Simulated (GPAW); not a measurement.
# InAg: equation of state with LDA

Crystal: InAg.

```
In Ag
1.0
     3.46479    0.00000    0.00000
     0.00000    3.46479    0.00000
     0.00000    0.00000    3.46479
In Ag
1 1
Direct
  0.50000 0.50000 0.50000
  0.00000 0.00000 0.00000
```

The cell comes from a database or a generator and needn't be the stable form of this composition.

- Program: GPAW 26.7.0
- Task: equation of state
- Functional: LDA
- Potentials or basis: the program's PAW data sets (release 1.2.1) made for this functional
- Cutoff: 600 eV
- Basis: pw
- k mesh: 8 × 8 × 8
- Occupations: fermi-dirac, width 0.05 eV
- Spin: no spin polarisation

```json
{"Equilibrium volume": "19.16 Å³/atom (rough: see the caveat)", "Bulk modulus": "86 GPa (rough)"}
```

Energy against volume, from the lowest point:
| volume (Å³/atom) | energy (meV/atom) |
| --- | --- |
| 19.549 | 0.00 |
| 19.965 | 6.25 |
| 20.381 | 16.17 |
| 20.797 | 29.18 |
| 21.213 | 44.82 |
| 21.629 | 62.72 |
| 22.045 | 82.54 |

Run time: 110 s on 1 thread of Arm Neoverse V2 (shared host), peak memory 0.23 GiB.

Caveat: the minimum lies near or beyond the end of the volumes run.
